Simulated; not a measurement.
# GaAs: energy landscapes, part 2 of 2

Aim: for GaAs, disturb the structure and relax it again and break the symmetry and see whether a relaxation comes back.

DFT PBE, scalar-relativistic, plane waves, PAW. Earlier steps stand in the parts before.

### Step 8. Relaxation of the disturbed structure

Input file input.yaml:

```yaml
crystal:
  lattice:
    - [0.0149816184, 2.8317352951, 2.8742408974]
    - [2.9348209803, -0.0433991175, 2.9326216333]
    - [2.8918050646, 2.8471001153, -0.0003832019]
  atoms:
    - { symbol: Ga, position: [-0.0194547537, 0.0105663458, 0.0206205816] }
    - { symbol: As, position: [0.7694547537, 0.7394336542, 0.7293794184] }
basis:
  ecutwfc: 420
kpoints:
  mp_grid: { grid: [10, 10, 10] }
hamiltonian:
  xc: pbe
scf:
  occupations: { method: gaussian, width: 0.03 }
output:
  forces: true
  stress: true
  eigenvalues: true
relax:
  adjacent_minimum: "off"
  f_tol: 0.01
  max_steps: 80
  cell: { stress_tol: 0.1 }
```

Launch:

```console
dft run input.yaml --threads 2 --pin off --max-ram 5120MiB --backend cpu --events-out ev --progress --plain --runs-dir out
```

What it wrote:

```text
Warning: RAYON_NUM_THREADS=2 ignored (pool sized by the plan → 2); use --threads N
Engine: dft, x86_64-unknown-linux-gnu
Pseudopotentials: kind: paw
Pseudopotential: Ga, paw, valence charge 13, recommended cutoff 420 eV (normal), Ga.paw
Pseudopotential: As, paw, valence charge 15, recommended cutoff 420 eV (normal), As.paw
Functional definition: PBE
  parameter kappa = 0.804
  parameter beta = 0.06672455060314922
  exchange = pbe_x(kappa = kappa, mu = beta*pi^2/3)
  correlation = pbe_c(beta = beta)
Crystal: 2 atoms, lattice volume = 48.270 Å³
Basis set: ecut = 420 eV, 939 PW (Γ), exchange–correlation on 54×60×60 points (8 copies of the dense FFT grid, shifted against one another)
Bands: 18, of which v1, the nominal top of the filled ones, is band 14 counted from 1 (13 counted from 0)
Symmetry: 1 space group operations
Space group: P1 (ITA 1), of the structure as read, at distance tolerance 3.6e-5 Å
k-points: 504 of 1000 (time reversal used)
Non-local potential: Ga, projectors of the file, l = 0: 2, l = 1: 2, l = 2: 3, l = 3: 1
Non-local potential: As, projectors of the file, l = 0: 2, l = 1: 2, l = 2: 3, l = 3: 1
PAW form: soft (Blöchl's): semilocal exchange-correlation on the pseudo side does not see the compensation charge
PAW one-centre angular grid: Ga, 590 points (default); XC on 64 Gauss nodes
PAW one-centre angular grid: As, 590 points (default); XC on 64 Gauss nodes
Initial density: superposition of atomic densities (neutral atoms: chi_scale 0, normalization atom), corrected by the library's trained network
Initial wavefunctions: pseudopotential atomic-orbital guess
Functional: x = pbe(κ = 0.804, μ = 0.2195149727645171), c = pbe(β = 0.06672455060314922)
SCF iter   1: F=—  HF=-8639.718814 eV  |F-HF|=—  |Δ(HF+E_count)|=         —  Δρ=1.75e-3  dr2=2.49e-3  ethr=1.77e-3  ⟨swp⟩=6.0  Hψ=43625  notcnv=0
preconditioner: auto → Kerker (q_TF=auto, 2.492 Å⁻¹)  [metal: Δε(μ)=0.029 eV  Ē_g=15.193 eV  σ=0.030 eV  W_gap=0.47  n_scr=14 (ndim 8)  ℏωp=22.7 eV  f_vac=0.101  D(μ)=0.10/eV (n_scr^D=0)]
SCF iter   2: F=—  HF=-8639.718015 eV  |F-HF|=—  |Δ(HF+E_count)|=   7.99e-4  Δρ=1.15e-3  dr2=1.02e-3  ethr=8.91e-6  ⟨swp⟩=2.0  Hψ=16751  notcnv=0
preconditioner: auto → none  [insulator: Δε(μ)=0.038 eV  Ē_g=15.175 eV  σ=0.030 eV  W_gap=0.59  n_scr=14 (ndim 8)  ℏωp=22.7 eV  f_vac=0.100  D(μ)=0.09/eV (n_scr^D=0)  ε∞_Penn≈3.2]
SCF iter   3: F=—  HF=-8639.717910 eV  |F-HF|=—  |Δ(HF+E_count)|=   1.05e-4  Δρ=5.28e-4  dr2=9.05e-5  ethr=3.63e-6  ⟨swp⟩=2.0  Hψ=15356  notcnv=0
SCF iter   4: F=—  HF=-8639.717885 eV  |F-HF|=—  |Δ(HF+E_count)|=   2.52e-5  Δρ=1.93e-4  dr2=1.70e-5  ethr=3.23e-7  ⟨swp⟩=2.0  Hψ=15585  notcnv=0
SCF iter   5: F=—  HF=-8639.717889 eV  |F-HF|=—  |Δ(HF+E_count)|=   4.36e-6  Δρ=4.57e-5  dr2=6.80e-7  ethr=6.06e-8  ⟨swp⟩=2.0  Hψ=13609  notcnv=0
SCF iter   6: F=—  HF=-8639.717890 eV  |F-HF|=—  |Δ(HF+E_count)|=   5.88e-7  Δρ=9.41e-6  dr2=2.96e-8  ethr=3.57e-10  ⟨swp⟩=6.1  Hψ=46499  notcnv=0
SCF iter   7: F=-8639.717890 eV  HF=-8639.717890 eV  |F-HF|=1.32e-8  |Δ(HF+E_count)|=   1.43e-8  Δρ=5.21e-6  dr2=7.14e-9  ethr=1.06e-10  ⟨swp⟩=4.0  Hψ=32258  notcnv=0
SCF 1 converged in 7 iterations: F = -8639.717890 eV  dr2 = 7.14e-9
relax step   1: F+E_penalty+E_count = -8639.71788984 eV  Δ(F+E_penalty+E_count) = +0.000e0 eV  max|allowed force component| = 1.349e0 eV/Å  Δτ_max = 0.0000 Å  P = -0.345 GPa  Ω = 48.270 Å³  (7 SCF iters, dr2 threshold 1.00e-7 eV, accepted)
Crystal: 2 atoms, lattice volume = 47.180 Å³
Basis set: ecut = 420 eV, 919 PW (Γ), exchange–correlation on 54×60×60 points (8 copies of the dense FFT grid, shifted against one another)
Initial density: handed on by an earlier stage of this run
Initial wavefunctions: those handed on with the density
iter 1 solved again at ethr=8.45e-5 eV; its pass at ethr=3.10e-3 eV (dr2=2.36e-2 eV) is discarded
SCF iter   1: F=—  HF=-8639.848305 eV  |F-HF|=—  |Δ(HF+E_count)|=         —  Δρ=1.16e-2  dr2=2.41e-2  ethr=8.45e-5  ⟨swp⟩=1.8  Hψ=61268  notcnv=0
preconditioner: auto → none  [insulator: Δε(μ)=0.135 eV  Ē_g=15.321 eV  σ=0.030 eV  W_gap=1.00  n_scr=14 (ndim 8)  ℏωp=22.9 eV  f_vac=0.084  D(μ)=0.00/eV (n_scr^D=0)  ε∞_Penn≈3.2]
SCF iter   2: F=—  HF=-8639.843445 eV  |F-HF|=—  |Δ(HF+E_count)|=   4.86e-3  Δρ=4.98e-3  dr2=4.05e-3  ethr=8.45e-5  ⟨swp⟩=3.7  Hψ=16221  notcnv=0
SCF iter   3: F=—  HF=-8639.843520 eV  |F-HF|=—  |Δ(HF+E_count)|=   7.46e-5  Δρ=8.65e-4  dr2=2.44e-4  ethr=1.45e-5  ⟨swp⟩=2.0  Hψ=15624  notcnv=0
SCF iter   4: F=—  HF=-8639.843427 eV  |F-HF|=—  |Δ(HF+E_count)|=   9.29e-5  Δρ=2.93e-4  dr2=2.39e-5  ethr=8.71e-7  ⟨swp⟩=2.0  Hψ=13628  notcnv=0
SCF iter   5: F=—  HF=-8639.843433 eV  |F-HF|=—  |Δ(HF+E_count)|=   5.89e-6  Δρ=8.52e-5  dr2=1.70e-6  ethr=8.54e-8  ⟨swp⟩=2.7  Hψ=16070  notcnv=0
SCF iter   6: F=-8639.843434 eV  HF=-8639.843434 eV  |F-HF|=1.05e-8  |Δ(HF+E_count)|=   1.37e-6  Δρ=1.29e-5  dr2=3.73e-8  ethr=7.14e-10  ⟨swp⟩=7.0  Hψ=51803  notcnv=0
SCF 2 converged in 6 iterations: F = -8639.843434 eV  dr2 = 3.73e-8
relax step   2: F+E_penalty+E_count = -8639.84343399 eV  Δ(F+E_penalty+E_count) = -1.255e-1 eV  max|allowed force component| = 1.596e-1 eV/Å  Δτ_max = 0.1081 Å  P = +0.373 GPa  Ω = 47.180 Å³  energy of the carried Pulay correction = +2.190e-4 eV  (6 SCF iters, dr2 threshold 2.00e-7 eV, accepted)
Crystal: 2 atoms, lattice volume = 47.450 Å³
Basis set: ecut = 420 eV, 941 PW (Γ), exchange–correlation on 54×60×60 points (8 copies of the dense FFT grid, shifted against one another)
iter 1 solved again at ethr=6.18e-6 eV; its pass at ethr=3.10e-3 eV (dr2=1.73e-3 eV) is discarded
SCF iter   1: F=—  HF=-8639.860049 eV  |F-HF|=—  |Δ(HF+E_count)|=         —  Δρ=2.21e-3  dr2=1.83e-3  ethr=6.18e-6  ⟨swp⟩=2.0  Hψ=61817  notcnv=0
preconditioner: auto → none  [insulator: Δε(μ)=0.133 eV  Ē_g=15.246 eV  σ=0.030 eV  W_gap=1.00  n_scr=14 (ndim 8)  ℏωp=22.9 eV  f_vac=0.095  D(μ)=0.00/eV (n_scr^D=0)  ε∞_Penn≈3.3]
SCF iter   2: F=—  HF=-8639.859458 eV  |F-HF|=—  |Δ(HF+E_count)|=   5.92e-4  Δρ=9.61e-4  dr2=1.91e-4  ethr=6.18e-6  ⟨swp⟩=2.0  Hψ=12598  notcnv=0
SCF iter   3: F=—  HF=-8639.859435 eV  |F-HF|=—  |Δ(HF+E_count)|=   2.29e-5  Δρ=1.98e-4  dr2=5.70e-6  ethr=6.84e-7  ⟨swp⟩=2.0  Hψ=11068  notcnv=0
SCF iter   4: F=—  HF=-8639.859438 eV  |F-HF|=—  |Δ(HF+E_count)|=   3.69e-6  Δρ=3.15e-5  dr2=3.51e-7  ethr=2.04e-8  ⟨swp⟩=2.1  Hψ=13831  notcnv=0
SCF iter   5: F=-8639.859438 eV  HF=-8639.859438 eV  |F-HF|=1.03e-7  |Δ(HF+E_count)|=   1.02e-7  Δρ=1.30e-5  dr2=8.69e-8  ethr=7.14e-10  ⟨swp⟩=7.0  Hψ=50319  notcnv=0
SCF 3 converged in 5 iterations: F = -8639.859438 eV  dr2 = 8.69e-8
relax step   3: F+E_penalty+E_count = -8639.85943826 eV  Δ(F+E_penalty+E_count) = -1.600e-2 eV  max|allowed force component| = 2.792e-2 eV/Å  Δτ_max = 0.0157 Å  P = -0.053 GPa  Ω = 47.450 Å³  energy of the carried Pulay correction = +1.644e-4 eV  (5 SCF iters, dr2 threshold 2.00e-7 eV, accepted)
Crystal: 2 atoms, lattice volume = 47.403 Å³
iter 1 solved again at ethr=7.45e-8 eV; its pass at ethr=3.10e-3 eV (dr2=2.09e-5 eV) is discarded
SCF iter   1: F=—  HF=-8639.859784 eV  |F-HF|=—  |Δ(HF+E_count)|=         —  Δρ=2.47e-4  dr2=2.83e-5  ethr=7.45e-8  ⟨swp⟩=3.0  Hψ=59605  notcnv=0
preconditioner: auto → none  [insulator: Δε(μ)=0.159 eV  Ē_g=15.251 eV  σ=0.030 eV  W_gap=1.00  n_scr=14 (ndim 8)  ℏωp=22.9 eV  f_vac=0.093  D(μ)=0.00/eV (n_scr^D=0)  ε∞_Penn≈3.3]
SCF iter   2: F=—  HF=-8639.859779 eV  |F-HF|=—  |Δ(HF+E_count)|=   4.78e-6  Δρ=1.07e-4  dr2=3.43e-6  ethr=7.45e-8  ⟨swp⟩=2.5  Hψ=12274  notcnv=0
SCF iter   3: F=-8639.859780 eV  HF=-8639.859780 eV  |F-HF|=4.51e-8  |Δ(HF+E_count)|=   7.11e-7  Δρ=2.53e-5  dr2=1.55e-7  ethr=7.14e-10  ⟨swp⟩=3.7  Hψ=41625  notcnv=0
SCF 4 converged in 3 iterations: F = -8639.859780 eV  dr2 = 1.55e-7
relax step   4: F+E_penalty+E_count = -8639.85977981 eV  Δ(F+E_penalty+E_count) = -3.415e-4 eV  max|allowed force component| = 4.203e-4 eV/Å  Δτ_max = 0.0006 Å  P = +0.005 GPa  Ω = 47.403 Å³  energy of the carried Pulay correction = +1.738e-4 eV  (3 SCF iters, dr2 threshold 2.00e-7 eV, accepted)
Basis set: ecut = 420 eV, 941 PW (Γ), exchange–correlation on 60×60×60 points (8 copies of the dense FFT grid, shifted against one another)
Initial wavefunctions: pseudopotential atomic-orbital guess (no wavefunctions were taken with the density)
iter 1 solved again at ethr=2.47e-7 eV; its pass at ethr=3.10e-3 eV (dr2=6.91e-5 eV) is discarded
SCF iter   1: F=—  HF=-8639.859538 eV  |F-HF|=—  |Δ(HF+E_count)|=         —  Δρ=8.10e-5  dr2=2.42e-7  ethr=2.47e-7  ⟨swp⟩=3.0  Hψ=63621  notcnv=0
preconditioner: auto → none  [insulator: Δε(μ)=0.160 eV  Ē_g=15.251 eV  σ=0.030 eV  W_gap=1.00  n_scr=14 (ndim 8)  ℏωp=22.9 eV  f_vac=0.094  D(μ)=0.00/eV (n_scr^D=0)  ε∞_Penn≈3.3]
SCF iter   2: F=—  HF=-8639.859590 eV  |F-HF|=—  |Δ(HF+E_count)|=   5.17e-5  Δρ=4.38e-5  dr2=1.25e-7  ethr=8.64e-10  ⟨swp⟩=2.2  Hψ=14257  notcnv=0
SCF iter   3: F=—  HF=-8639.859605 eV  |F-HF|=—  |Δ(HF+E_count)|=   1.49e-5  Δρ=1.43e-5  dr2=1.28e-8  ethr=4.45e-10  ⟨swp⟩=2.0  Hψ=13537  notcnv=0
SCF iter   4: F=—  HF=-8639.859607 eV  |F-HF|=—  |Δ(HF+E_count)|=   2.02e-6  Δρ=1.55e-6  dr2=5.31e-10  ethr=4.58e-11  ⟨swp⟩=2.0  Hψ=13608  notcnv=0
SCF iter   5: F=-8639.859607 eV  HF=-8639.859607 eV  |F-HF|=6.04e-10  |Δ(HF+E_count)|=   1.29e-8  Δρ=4.58e-7  dr2=4.47e-11  ethr=1.00e-12  ⟨swp⟩=4.4  Hψ=32684  notcnv=0
SCF 5 converged in 5 iterations: F = -8639.859607 eV  dr2 = 4.47e-11
relax step   5: F+E_penalty+E_count = -8639.85960657 eV  Δ(F+E_penalty+E_count) = +1.732e-4 eV  max|allowed force component| = 4.864e-4 eV/Å  Δτ_max = 0.0000 Å  P = +0.004 GPa  Ω = 47.403 Å³  stress off target by 2.66e-2 GPa  SCF on the basis re-selected at this cell (its energy is not comparable with the rows above)  (5 SCF iters)
basis re-selected at this cell: Δ(F+E_penalty+E_count) = +1.732e-4 eV, ΔP = -0.001 GPa vs the last step (what re-selecting the basis moved, of the pressure what is left beyond the Pulay correction that the steps carried, after the strain that the cell walked since its last selection, with what the two solves' SCF thresholds leave and, on support functions, any second-order correction that the steps lacked; it is no measure of the basis error at this ecutwfc). The dense FFT grid was sized anew with the basis: this SCF ran on 30×30×30 points, the steps before it on 27×30×30, so part of this shift can come from that change (see relax.cell in the input reference). This SCF's stress stands 2.66e-2 GPa from its target on what of the cell is left free (relax.cell.stress_tol is 1.00e-1 GPa) and its largest allowed force component is 4.86e-4 eV/Å (relax.f_tol is 1.00e-2 eV/Å): within both
SCF converged after 5 iterations
Free energy (F): -8639.859607 eV
Harris-Foulkes:  -8639.859607 eV  (|F-HF|=6.04e-10)
Internal energy: -8639.859607 eV  (E = F + TS)
E sigma→0 (E₀):  -8639.859607 eV
Entropy (-TS):   -0.000000 eV (-0.000 meV/atom)
Fermi energy:    7.628807 eV
--- Per-component energies (eV) ---
  E_band       = -327.363981
  E_kinetic    = 218.189091
  E_local      = -3985.074275  (includes V_loc(G=0)·N_el)
  E_nonlocal   = -245.767185
  E_hartree    = 2000.893154
  E_xc         = -147.833690
  E_vxc        = -136.629859  (∫ρ·V_xc dr)
  E_paw        = -3824.421677  (= ΣΔE_a)
  E_vpaw       = -179.867810  (= ΣTr[D̂ρ^β])
  E_aug_tail   = -0.000108  (compensation charges beyond the density's cutoff)
  E_ewald      = -2655.844916
  E_smearing   = -0.000000  (= −TS)
  E_closure    = 0.000000  (closes the sum)
  Σ components = -8639.859607   (vs F -8639.859607, Δ=0.00e0)
--- Forces (eV/Å), atoms counted from 1 ---
  atom   1  Ga    -0.00048674    -0.00020380     0.00042307
  atom   2  As     0.00048615     0.00020342    -0.00042330
  max |Σ_I F_I| component: 5.89e-7 eV/Å
--- Stress (GPa, compression-positive) ---
        0.022879       0.005633      -0.007135
        0.005633      -0.003702      -0.009211
       -0.007135      -0.009211      -0.005795
  P = ⅓ Tr σ = 0.0045 GPa (0.045 kbar)
--- Band table (eV; the first three rows and the last of 504) ---
  k-point 0: bands = ["-27.5421", "-27.5421", "-27.5421", "-27.5341", "-27.5340", "-7.1584", "-7.1584", "-7.1582", "-7.0906", "-7.0905", "-4.8482", "7.5436", "7.5443", "7.5467", "7.7068", "11.2693", "11.2700", "11.2722"]
  k-point 1: bands = ["-27.5421", "-27.5420", "-27.5420", "-27.5340", "-27.5340", "-7.1655", "-7.1564", "-7.1563", "-7.0907", "-7.0906", "-4.7388", "5.9805", "7.3969", "7.3990", "8.7816", "11.4788", "11.4906", "11.4908"]
  k-point 2: bands = ["-27.5420", "-27.5419", "-27.5419", "-27.5340", "-27.5339", "-7.1832", "-7.1515", "-7.1514", "-7.0906", "-7.0905", "-4.4248", "4.2917", "7.0771", "7.0798", "8.9538", "11.9295", "11.9299", "12.5249"]
  k-point 503: bands = ["-27.5419", "-27.5414", "-27.5414", "-27.5339", "-27.5338", "-7.2246", "-7.1417", "-7.1417", "-7.0874", "-7.0873", "-3.2301", "1.1656", "6.4740", "6.4776", "8.4189", "12.1708", "12.1731", "15.2484"]
--- Relaxed structure (4 steps of the walk, 4 accepted, 1 SCFs on fresh bases) ---
  F+E_penalty+E_count = -8639.85960657 eV   max|allowed force component| = 4.864e-4 eV/Å   (the final SCF, on the basis selected at the relaxed cell)
  cell:  # Å, volume = 47.4032 Å³
    - [5.3616517639621525e-5, 2.873129644353065, 2.8732290176799458]
    - [2.8717565468533555, 9.602471490906608e-5, 2.8731983351498522]
    - [2.8714479636195085, 2.8727701736998497, 0.0004168509975145491]
  atoms:
    - { symbol: Ga, position: [1.2807074803124056e-7, 2.5711918381153577e-6, -1.2451962119392345e-5] }
    - { symbol: As, position: [0.7499998719292523, 0.7499974288081612, 0.7500124519621197] }
```

Wall time 2.1 min (2 threads of Intel Xeon Platinum 8488C (Sapphire Rapids), shared host); peak memory 0.84 GiB.

Step by step:

| step | E - E(step 1) (eV/cell) | largest force component (eV/Å) | pressure (GPa) | volume (Å³) |
| --- | --- | --- | --- | --- |
| 1 | 0.0000 | 1.3491 | -0.34 | 48.27 |
| 2 | -0.1255 | 0.1596 | 0.37 | 47.18 |
| 3 | -0.1415 | 0.0279 | -0.05 | 47.45 |
| 4 | -0.1419 | 0.0004 | 0.01 | 47.40 |
| 5 | -0.1417 | 0.0005 | 0.00 | 47.40 |

Step 1 is the start. Step 5 repeats the geometry before it on a plane-wave basis chosen anew for that cell, so its energy need not be comparable with the rows above.

|  | before | after | change |
| --- | --- | --- | --- |
| a (Å) | 4.035 | 4.063 | +0.7 % |
| b (Å) | 4.149 | 4.062 | -2.1 % |
| c (Å) | 4.058 | 4.062 | +0.1 % |
| α (°) | 60.22 | 60.01 | -0.4 % |
| β (°) | 60.33 | 59.99 | -0.6 % |
| γ (°) | 60.08 | 59.99 | -0.2 % |
| volume (Å³/atom) | 24.13 | 23.70 | -1.8 % |
| shortest distance (Å) | 2.362 | 2.487 | +5.3 % |
| space group (0.01 Å) | P1 | F-43m | changed |

### Step 9. What came out

What follows sums up all 2 parts. Changes of volume or cell count from the first structure of part 1.

| quantity | value |
| --- | --- |
| cost of the disturbance (symmetry broken, then relaxed, step 6) | 70.9 meV/atom |
| end of the relaxation, from the reference (symmetry broken, then relaxed, step 6) | -0.0 meV/atom |
| final space group (symmetry broken, then relaxed, step 6) | F-43m (tolerance 0.05 Å; reference F-43m) |
| volume change (symmetry broken, then relaxed, step 6) | -0.02 % |

In words: Symmetry broken, then relaxed, step 6: the relaxation returns to the undisturbed structure, within 1.5 meV/atom: a sign of a true local minimum against this disturbance.
